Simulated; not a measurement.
# Diffusion barrier of Fe in AlGaAs2

How high is the barrier in AlGaAs2 when Fe trades places with a neighbouring Ga vacancy? Supercell of 16 sites; relaxed ends, then a climbing-image band.

Program: an electronic-structure code. Level of theory: DFT PBE, scalar-relativistic, plane waves, PAW. These are calculated values, not measurements.

1 further run of the same task is left out (set aside as unsound or not needed).

**1. The starting structure**

It takes space group R3m (No. 160, trigonal). Conventional cell: a = 4.057 Å, b = 4.057 Å, c = 19.872 Å, α = 90.00°, β = 90.00°, γ = 120.00°. Al (site symmetry 3m) is surrounded by 4 As at 2.48 Å. Around Ga (site symmetry 3m) lie 4 As at 2.49 Å. As (site symmetry 3m) is surrounded by 1 Al at 2.48 Å and 3 Ga at 2.49 Å. Around As (site symmetry 3m) lie 3 Al at 2.48 Å and 1 Ga at 2.49 Å.

Structure file:

```cif
data_structure
_symmetry_space_group_name_H-M 'P 1'
_symmetry_Int_Tables_number 1
_cell_length_a 7.0259
_cell_length_b 7.0259
_cell_length_c 7.0259
_cell_angle_alpha 33.564
_cell_angle_beta 33.564
_cell_angle_gamma 33.564
_cell_volume 94.43
loop_
_atom_site_label
_atom_site_type_symbol
_atom_site_fract_x
_atom_site_fract_y
_atom_site_fract_z
_atom_site_occupancy
Al1 Al 0.99973 0.99973 0.99973 1
Ga1 Ga 0.50017 0.50017 0.50017 1
As1 As 0.12464 0.12464 0.12464 1
As2 As 0.62546 0.62546 0.62546 1
```

It goes back to an entry of the Materials Project, which need not be the stable form.

It is the result of an earlier relaxation at this level (volume 23.61 Å³/atom; gap on the mesh: 0.68 eV).

**2. The defect cell, relaxed**

The supercell's rows are 1 1 -1; -1 1 1; 1 -1 1 in vectors of the relaxed cell. Atom 5 is the Fe that will move.

File input.yaml:

```yaml
crystal:
  lattice:
    - [0.0, 4.684829916, 6.6239081436]
    - [-4.0571817197, -2.342414958, 6.6239081436]
    - [4.0571817197, -2.342414958, 6.6239081436]
  atoms:
    - { symbol: Al, position: [0.9997345872, 0.9997345872, 0.9997345872] }
    - { symbol: Al, position: [0.9997345872, 0.4997345872, 0.4997345872] }
    - { symbol: Al, position: [0.4997345872, 0.4997345872, 0.9997345872] }
    - { symbol: Al, position: [0.4997345872, 0.9997345872, 0.4997345872] }
    - { symbol: Fe, position: [0.5001661657, 0.5001661657, 0.5001661657], spin: 4.0 }
    - { symbol: Ga, position: [0.0001661657, 0.0001661657, 0.5001661657] }
    - { symbol: Ga, position: [0.0001661657, 0.5001661657, 0.0001661657] }
    - { symbol: As, position: [0.124638629, 0.124638629, 0.124638629] }
    - { symbol: As, position: [0.124638629, 0.624638629, 0.624638629] }
    - { symbol: As, position: [0.624638629, 0.624638629, 0.124638629] }
    - { symbol: As, position: [0.624638629, 0.124638629, 0.624638629] }
    - { symbol: As, position: [0.6254616181, 0.6254616181, 0.6254616181] }
    - { symbol: As, position: [0.6254616181, 0.1254616181, 0.1254616181] }
    - { symbol: As, position: [0.1254616181, 0.1254616181, 0.6254616181] }
    - { symbol: As, position: [0.1254616181, 0.6254616181, 0.1254616181] }
basis:
  ecutwfc: 420
  xc_grid: 2
kpoints:
  mp_grid: { grid: [2, 2, 2], shift: [0.5, 0.5, 0.5] }
hamiltonian:
  xc: pbe
scf:
  occupations: { method: gaussian, width: 0.02 }
output:
  forces: true
  stress: false
  eigenvalues: true
  populations: true
  write_density: true
  write_potential: true
  elf: true
  volumetric_format: npy
magnetization:
  spin_polarized: true
relax:
  adjacent_minimum: "off"
  f_tol: 0.02
  max_steps: 60
```

On the command line:

```bash
$ dft run input.yaml --threads 4 --pin off --max-ram 10240MiB --backend cpu --events-out ev --progress --plain --runs-dir out
```

The log of the run, cut to the lines that bear on the results:

```text
Warning: RAYON_NUM_THREADS=4 ignored (pool sized by the plan → 4); use --threads N
[...]
Pseudopotentials: kind: paw
Pseudopotential: Al, paw, valence charge 3, recommended cutoff 420 eV (normal), Al.paw
Pseudopotential: Fe, paw, valence charge 16, recommended cutoff 420 eV (normal), Fe.paw
Pseudopotential: Ga, paw, valence charge 13, recommended cutoff 420 eV (normal), Ga.paw
Pseudopotential: As, paw, valence charge 15, recommended cutoff 420 eV (normal), As.paw
Functional definition: PBE
[...]
Crystal: 15 atoms, lattice volume = 377.706 Å³
Basis set: ecut = 420 eV, 7391 PW (Γ), exchange–correlation on 120×120×120 points (8 copies of the dense FFT grid, shifted against one another)
[...]
spin=Collinear: Resta preconditioning applied to the charge; magnetization (m = ρ↑ − ρ↓) channel mixes plain (no charge-response kernel on spin).
[...]
relax step   1: F+E_penalty+E_count = -53047.33800351 eV  Δ(F+E_penalty+E_count) = +0.000e0 eV  max|allowed force component| = 7.766e-1 eV/Å  Δτ_max = 0.0000 Å  (14 SCF iters, dr2 threshold 1.00e-5 eV, accepted)
[...]
relax step   6: F+E_penalty+E_count = -53047.80042242 eV  Δ(F+E_penalty+E_count) = -1.286e-2 eV  max|allowed force component| = 9.483e-2 eV/Å  Δτ_max = 0.0517 Å  (7 SCF iters, dr2 threshold 7.60e-6 eV, accepted)
[...]
relax step   7: F+E_penalty+E_count = -53047.79981123 eV  Δ(F+E_penalty+E_count) = +6.112e-4 eV  max|allowed force component| = 2.044e-1 eV/Å  Δτ_max = 0.0500 Å  (8 SCF iters, dr2 threshold 1.84e-6 eV, rejected (line search))
```

(Part 1 of 4 ends here.)

Run times: 4 timed runs behind this (inputs of 4 to 15 atoms; 1 unconverged or failed) lasted 58 s to 27 min of wall time each, on 4 threads of Arm Neoverse V2 or Intel Xeon at 2.7 GHz. Among them: PBE cell relaxation (4 atoms), 58 s; PBE relaxation (2 runs, 15 atoms), 2 to 2.1 min each. The times give a sense of scale, and aren't a controlled comparison. The hosts were shared, and the program was a development build.
